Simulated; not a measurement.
**Re: response to strain**

Aim: deform Re (zz strain of +1 %) and compute stress, forces and field gradients with LAPW, PAW and all-electron datasets made for the crystal.

Computed with an electronic-structure code (DFT LDA, scalar-relativistic, unless a step's input says otherwise).

**1. The starting structure**

It takes space group Fm-3m (No. 225, cubic). Conventional cell: a = 3.950 Å, b = 3.950 Å, c = 3.950 Å, α = 90.00°, β = 90.00°, γ = 90.00°. Re (site symmetry m-3m) is surrounded by 12 Re at 2.79 Å.

Coordinates:

```xyz
1
Lattice="0.0000 1.9750 1.9750 1.9750 0.0000 1.9750 1.9750 1.9750 0.0000" Properties=species:S:1:pos:R:3 pbc="T T T"
Re    0.0000    0.0000    0.0000
```

**2. After the deformation**

Space group Fm-3m before, I4/mmm after.

**3. Full-potential LAPW**

File input.yaml:

```yaml
crystal:
  lattice:
    - [0.0, 1.975, 1.99475]
    - [1.975, 0.0, 1.99475]
    - [1.975, 1.975, 0.0]
  atoms:
    - { symbol: Re, position: [0.0, 0.0, 0.0] }
kpoints:
  mp_grid: { grid: [14, 14, 14] }
  band_path:
    path:
      - [0.0, 0.0, 0.0]
      - [0.0, 0.5, 0.5]
      - [0.25, 0.75, 0.5]
      - [0.0, 0.5, 0.0]
      - [0.0, 0.0, 0.0]
      - [0.5, 0.5, 0.0]
      - [0.3725370062, 0.6274629938, 0.0]
      - [-0.3725370062, 0.3725370062, 0.0]
      - [0.0, 0.0, 0.0]
    npoints: 5
scf:
  occupations: { method: fermi_dirac, width: 0.03 }
hamiltonian:
  xc: lda
  pseudopotentials: { kind: all_electron, lapw: { basis_error: 0.001 } }
output:
  forces: true
  stress: true
  eigenvalues: true
```

Run with:

```sh
dft run input.yaml --threads 1 --pin off --max-ram 3072MiB --backend cpu --events-out ev --progress --plain --runs-dir out
```

The log of the run, cut to the lines that bear on the results:

```text
LAPW: plane waves up to 8.373 Å⁻¹, error target 1.0e-3 eV per atom; small_component_spin mean_spin; Re in spheres of 1.397 Å, 39 of its electrons in bands, Dirac shells []
[...]
Pseudopotentials: kind: all_electron
Pseudopotential: Re, LAPW, valence charge 39, Koelling and Harmon's equation, gaussian nucleus
Functional definition: SPW92
[...]
Crystal: 1 atoms, lattice volume = 15.562 Å³
Basis set: ecut = 267.131756270043 eV, 169 PW (Γ), exchange–correlation at level 2
Bands: 24, of which v1, the nominal top of the filled ones, is band 20 counted from 1 (19 counted from 0)
Symmetry: 16 space group operations
Space group: I4/mmm (ITA 139), of the structure as read, at distance tolerance 2.5e-5 Å
k-points: 244 of 2744
[...]
SCF iter   1: F=—  HF=-453892.756875 eV  |F-HF|=—  |Δ(HF+E_count)|=         —  Δρ=2.95e-2  dr2=6.55e-2  ethr=1.67e-4  ⟨swp⟩=3.0  Hψ=37108  notcnv=0
[...]
the basis was enlarged: its passes take 331.4 KiB over the memory plan, 1 of 1 planned eigensolver slots
[...]
SCF iter   8: F=-453892.532055 eV  HF=-453892.532055 eV  |F-HF|=1.85e-8  |Δ(HF+E_count)|=   1.92e-7  Δρ=1.90e-5  dr2=4.31e-8  ethr=2.39e-9  ⟨swp⟩=2.0  Hψ=17009  notcnv=0
[...]
NSCF: frozen V_eff on 41 k-points
SCF converged after 8 iterations
Free energy (F): -453892.532055 eV
[...]
E sigma→0 (E₀):  -453892.530077 eV
Entropy (-TS):   -0.003956 eV (-3.956 meV/atom)
Fermi energy:    28.791842 eV
[...]
--- Forces (eV/Å), atoms counted from 1 ---
  atom   1  Re     0.00000000     0.00000000     0.00000000
[...]
--- Stress (GPa, compression-positive) ---
      -26.030638       0.000000       0.000000
        0.000000     -26.030638       0.000000
        0.000000       0.000000     -27.791160
  P = ⅓ Tr σ = -26.6175 GPa (-266.175 kbar)
--- Band table (eV; the first three rows and the last of 244) ---
  k-point 0: bands = ["-220.6154", "-220.6112", "-220.5981", "-220.5965", "-220.5965", "-51.2531", "-12.5776", "-12.5763", "-12.5763", "-8.4464", "-8.4464", "-8.4441", "-8.4327", "-8.4155", "-8.4139", "-8.4139", "19.0962", "26.9516", "27.0903", "27.0903", "29.8737", "30.0571", "41.9404", "46.9485"]
[...]
```

Run time: 34 s. Hardware: 1 thread of Arm Neoverse V1, shared host; peak memory 0.46 GiB.

Read from it: pressure -26.62 GPa; no gap.

**4. PAW on the default files**

File input.yaml:

```yaml
crystal:
  lattice:
    - [0.0, 1.975, 1.99475]
    - [1.975, 0.0, 1.99475]
    - [1.975, 1.975, 0.0]
  atoms:
    - { symbol: Re, position: [0.0, 0.0, 0.0] }
kpoints:
  mp_grid: { grid: [14, 14, 14] }
scf:
  occupations: { method: fermi_dirac, width: 0.03 }
hamiltonian:
  xc: lda
  pseudopotentials: { kind: paw }
output:
  forces: true
  stress: true
  eigenvalues: true
  efg: { contact_densities: true }
  write_density: true
  write_potential: true
  elf: true
  volumetric_format: npy
```

Run with:

```sh
dft run input.yaml --threads 1 --pin off --max-ram 3072MiB --backend cpu --events-out ev --progress --plain --runs-dir out
```

The log of the run:

```text
Re: output.efg is read without spin–orbit coupling, which moves field gradients at and beside such atoms by some per cent and up to a factor of two; PAW files take it under magnetization.noncollinear and magnetization.spin_orbit
Engine: dft
Pseudopotentials: kind: paw
Pseudopotential: Re, paw, valence charge 15, recommended cutoff 420 eV (normal)
Functional definition: SPW92
  exchange = slater_x
  correlation = pw_c
Crystal: 1 atoms, lattice volume = 15.562 Å³
Basis set: ecut = 420 eV, 315 PW (Γ)
Bands: 12, of which v1, the nominal top of the filled ones, is band 8 counted from 1 (7 counted from 0)
Symmetry: 16 space group operations
Space group: I4/mmm (ITA 139), of the structure as read, at distance tolerance 2.5e-5 Å
k-points: 244 of 2744
Non-local potential: Re, projectors of the file, l = 0: 3, l = 1: 2, l = 2: 2, l = 3: 1
PAW form: soft (Blöchl's): semilocal exchange-correlation on the pseudo side does not see the compensation charge
PAW frozen core: Re, regenerated for the run's functional, and the local potential with it (the file was generated under x = pbe(κ = 0.804, μ = 0.2195149727645171), c = pbe(β = 0.06672455060314922))
PAW one-centre angular grid: Re, 590 points (default); XC on 64 Gauss nodes
Initial density: superposition of atomic densities (neutral atoms: chi_scale 0, normalization atom), corrected by the library's trained network
Initial wavefunctions: pseudopotential atomic-orbital guess
Functional: x = slater, c = lda
SCF iter   1: F=—  HF=-10607.469221 eV  |F-HF|=—  |Δ(HF+E_count)|=         —  Δρ=8.36e-3  dr2=5.35e-3  ethr=1.77e-3  ⟨swp⟩=5.4  Hψ=16153  notcnv=0
preconditioner: auto → none  [metal: Δε(μ)=0.026 eV  Ē_g=10.815 eV  σ=0.030 eV  W_gap=0.21  n_scr=0 (ndim 8)  ℏωp=24.9 eV  f_vac=0.000  D(μ)=1.33/eV (n_scr^D=14)]
SCF iter   2: F=—  HF=-10607.468021 eV  |F-HF|=—  |Δ(HF+E_count)|=   1.20e-3  Δρ=3.59e-3  dr2=4.20e-4  ethr=3.57e-5  ⟨swp⟩=2.6  Hψ=6455  notcnv=0  defer=69
SCF iter   3: F=—  HF=-10607.468094 eV  |F-HF|=—  |Δ(HF+E_count)|=   7.29e-5  Δρ=1.17e-3  dr2=4.43e-5  ethr=2.80e-6  ⟨swp⟩=1.0  Hψ=2855  notcnv=0  defer=69
SCF iter   4: F=—  HF=-10607.468104 eV  |F-HF|=—  |Δ(HF+E_count)|=   1.01e-5  Δρ=3.05e-5  dr2=3.04e-8  ethr=2.95e-7  ⟨swp⟩=1.0  Hψ=2855  notcnv=0  defer=69
iter 5 did not close the SCF: its close was put off for the readings that it lacked (scf_convergence_deferred on its scf_iter line)
SCF iter   5: F=-10607.468104 eV  HF=-10607.468104 eV  |F-HF|=2.27e-10  |Δ(HF+E_count)|=   2.22e-8  Δρ=5.68e-6  dr2=8.44e-10  ethr=2.03e-10  ⟨swp⟩=2.0  Hψ=4690  notcnv=0  defer=69
SCF iter   6: F=-10607.468104 eV  HF=-10607.468104 eV  |F-HF|=1.82e-12  |Δ(HF+E_count)|=  9.46e-11  Δρ=6.89e-7  dr2=1.61e-11  ethr=5.62e-12  ⟨swp⟩=4.8  Hψ=14498  notcnv=0
SCF 1 converged in 6 iterations: F = -10607.468104 eV  dr2 = 1.61e-11
SCF converged after 6 iterations
Free energy (F): -10607.468104 eV
Harris-Foulkes:  -10607.468104 eV  (|F-HF|=1.82e-12)
Internal energy: -10607.464149 eV  (E = F + TS)
E sigma→0 (E₀):  -10607.466127 eV
Entropy (-TS):   -0.003955 eV (-3.955 meV/atom)
Fermi energy:    22.337741 eV
--- Per-component energies (eV) ---
  E_band       = -98.268230
  E_kinetic    = 538.613063
  E_local      = -810.527358  (includes V_loc(G=0)·N_el)
  E_nonlocal   = 54.135215
  E_hartree    = 285.530686
  E_xc         = -399.811735
  E_vxc        = -303.361899  (∫ρ·V_xc dr)
  E_paw        = -8401.624827  (= ΣΔE_a)
  E_vpaw       = -148.188535  (= ΣTr[D̂ρ^β])
  E_aug_tail   = -0.000074  (compensation charges beyond the density's cutoff)
  E_ewald      = -1874.098194
  E_core_change = 0.319076  (= ΣΔE_core)
  E_smearing   = -0.003955  (= −TS)
  E_closure    = 0.000000  (closes the sum)
  Σ components = -10607.468104   (vs F -10607.468104, Δ=0.00e0)
--- Forces (eV/Å), atoms counted from 1 ---
  atom   1  Re     0.00000000     0.00000000    -0.00000000
  max |Σ_I F_I| component: 7.89e-31 eV/Å
--- Stress (GPa, compression-positive) ---
      -26.139245       0.000000       0.000000
        0.000000     -26.139245       0.000000
        0.000000       0.000000     -27.898971
  P = ⅓ Tr σ = -26.7258 GPa (-267.258 kbar)
--- PAW observables at the nuclei: V_zz in 10²¹ V/m², potentials from the cell's mean, atoms counted from 1 ---
  atom   1  Re V_zz =    -1.396609   η = 0.0000   by run symmetry: allowed
            electrostatic potential = -15142.239507 V   contact ρ = 9507408.591289 e/Å³
--- Band table (eV; the first three rows and the last of 244) ---
  k-point 0: bands = ["-57.7061", "-19.0324", "-19.0309", "-19.0309", "12.6464", "20.4979", "20.6366", "20.6366", "23.4192", "23.6027", "35.4889", "40.4971"]
  k-point 1: bands = ["-57.7016", "-19.0843", "-19.0392", "-19.0375", "12.8714", "20.4262", "20.6620", "20.7387", "23.3439", "23.5181", "35.9125", "39.7644"]
  k-point 2: bands = ["-57.6891", "-19.2310", "-19.0596", "-19.0559", "13.5052", "20.0976", "20.8784", "20.9769", "23.2279", "23.3703", "36.9241", "38.2675"]
  k-point 243: bands = ["-57.5879", "-19.9793", "-19.3895", "-19.3895", "16.0080", "16.8561", "24.8616", "25.8258", "26.5663", "26.5663", "34.0918", "34.0918"]
```

Run time: 5.1 s. Hardware: 1 thread of Arm Neoverse V1, shared host; peak memory 0.36 GiB.

This run gives: pressure -26.73 GPa; no gap; Vzz Re -1.40 (η = 0.00) (10²¹ V/m²).

The fields are shown in the conventional cell of this run's space group, carried over from its grid by interpolation.

Density in a lattice plane of the grid's cell (edges 2.79 and 3.99 Å, at 0.000 of the third edge), which holds Re.

Values in e/Å³, 12 rows by 8 columns:
```
6.55 5.33 2.10 0.57 0.38 0.57 2.10 5.33
3.22 2.27 0.93 0.42 0.33 0.42 0.93 2.27
0.67 0.56 0.41 0.34 0.31 0.34 0.41 0.56
0.29 0.30 0.31 0.32 0.33 0.32 0.31 0.30
0.21 0.23 0.28 0.34 0.37 0.34 0.28 0.23
0.19 0.21 0.27 0.35 0.40 0.35 0.27 0.21
0.21 0.23 0.28 0.34 0.37 0.34 0.28 0.23
0.29 0.30 0.31 0.32 0.33 0.32 0.31 0.30
0.67 0.56 0.41 0.34 0.31 0.34 0.41 0.56
3.22 2.27 0.93 0.42 0.33 0.42 0.93 2.27
6.55 5.33 2.10 0.57 0.38 0.57 2.10 5.33
6.41 6.52 2.92 0.68 0.40 0.68 2.92 6.52
```
Columns run along the first of these edges and rows up along the second, over one cell in 8 and 12 even steps from the bottom left corner. Atoms in the plane (fractional): Re at (0.00, 0.00).

ELF in the same plane.

Ten even steps from ' ' (0.20) to '@' (0.73):
```
==**@@@@##--..::--::..--##@@@@**
@@@@@@%%++::..::--::..::++%%@@@@
@@@@##++::....------....::++##@@
====--......::--==--::......--==
        ..::--======--::..      
      ::----==========----::    
....::::------------------::::..
....::::------------------::::..
......::::--------------::::....
......::::--------------::::....
......::::--------------::::....
....::::------------------::::..
....::::------------------::::..
      ::----==========----::    
        ..::--======--::..      
====--......::--==--::......--==
@@@@##++::....------....::++##@@
@@@@@@%%++::..::--::..::++%%@@@@
==**@@@@##--..::--::..--##@@@@**
  ==%%@@##==..::--::..==##@@%%==
```
Columns run along the first of these edges and rows up along the second, over one cell in 16 and 20 even steps from the bottom left corner. Atoms in the plane (fractional): Re at (0.00, 0.00).

Both are smooth fields of the valence electrons: close to the nuclei they are not physical.

**5. Datasets made for this crystal**

Edit input.yaml of step 4 so:

```diff
@@ -13,3 +13,3 @@
   xc: lda
-  pseudopotentials: { kind: paw }
+  pseudopotentials: { kind: all_electron, datasets: crystal }
 output:
@@ -19,5 +19 @@
   efg: { contact_densities: true }
-  write_density: true
-  write_potential: true
-  elf: true
-  volumetric_format: npy
```

Run with:

```sh
dft run input.yaml --threads 1 --pin off --max-ram 3072MiB --backend cpu --events-out ev --progress --plain --runs-dir out
```

The log of the run, cut to the lines that bear on the results:

```text
[...]
Re: output.efg is read without spin–orbit coupling, which moves field gradients at and beside such atoms by some per cent and up to a factor of two; PAW files take it under magnetization.noncollinear and magnetization.spin_orbit
[...]
Pseudopotentials: kind: all_electron
Pseudopotential: Re, paw, valence charge 29, recommended cutoff 260 eV (normal), Koelling and Harmon's equation, gaussian nucleus
Functional definition: SPW92
[...]
Crystal: 1 atoms, lattice volume = 15.562 Å³
Basis set: ecut = 260 eV, 153 PW (Γ)
Bands: 12, of which v1, the nominal top of the filled ones, is band 8 counted from 1 (7 counted from 0)
Symmetry: 16 space group operations
Space group: I4/mmm (ITA 139), of the structure as read, at distance tolerance 2.5e-5 Å
k-points: 244 of 2744
[...]
Fermi energy:    28.791900 eV
[...]
  The terms above E_closure are by the made datasets' own strengths, without shells solved beside the bands.
--- Forces (eV/Å), atoms counted from 1 ---
  atom   1  Re     0.00000000     0.00000000     0.00000000
[...]
--- Stress (GPa, compression-positive) ---
      -26.033512       0.000000       0.000000
        0.000000     -26.033512      -0.000000
        0.000000       0.000000     -27.794558
  P = ⅓ Tr σ = -26.6205 GPa (-266.205 kbar)
  It holds what live shells' own plane waves past their cutoff add
--- PAW observables at the nuclei: V_zz in 10²¹ V/m², potentials from the cell's mean, atoms counted from 1 ---
  atom   1  Re V_zz =    -1.385400   η = 0.0000   by run symmetry: allowed
            electrostatic potential = -15136.035791 V   contact ρ = 9502188.643706 e/Å³
--- Band table (eV; the first three rows and the last of 244) ---
  k-point 0: bands = ["-51.2529", "-12.5776", "-12.5761", "-12.5761", "19.0962", "26.9516", "27.0903", "27.0903", "29.8737", "30.0574"]
[...]
```

Wall time 25 s (1 thread of Arm Neoverse V1, shared host); peak memory 0.65 GiB.

In short: pressure -26.62 GPa; no gap; Vzz Re -1.39 (η = 0.00) (10²¹ V/m²).

**6. Side by side**

Stress (GPa, compression positive):

| method | xx | yy | zz | yz | xz | xy |
| --- | --- | --- | --- | --- | --- | --- |
| LAPW | -26.03 | -26.03 | -27.79 | 0.00 | 0.00 | 0.00 |
| PAW | -26.14 | -26.14 | -27.90 | 0.00 | 0.00 | 0.00 |
| crystal datasets | -26.03 | -26.03 | -27.79 | 0.00 | 0.00 | 0.00 |

| method | pressure (GPa) | Vzz Re (10²¹ V/m²) | SCF cycles, all passes |
| --- | --- | --- | --- |
| LAPW | -26.62 | – | 8 |
| PAW | -26.73 | -1.40 | 6 |
| crystal datasets | -26.62 | -1.39 | 7 |

**7. What came out**

| quantity | value |
| --- | --- |
| pressure | LAPW -26.62, PAW -26.73, crystal datasets -26.62 GPa |
| largest shear or deviatoric stress (LAPW) | 1.17 GPa |

In words: The largest part of the stress beyond the pressure is 1.17 GPa in size, in the zz component. No run of the undeformed cell stands beside it, so the pressure holds what the given cell had before the change. PAW: stress within 0.11 GPa of LAPW. Crystal datasets: stress within 0.01 GPa of LAPW. Spin-orbit coupling is left out, though the cell holds Re; in elements this heavy it can shift bands and gaps by tenths of an eV.
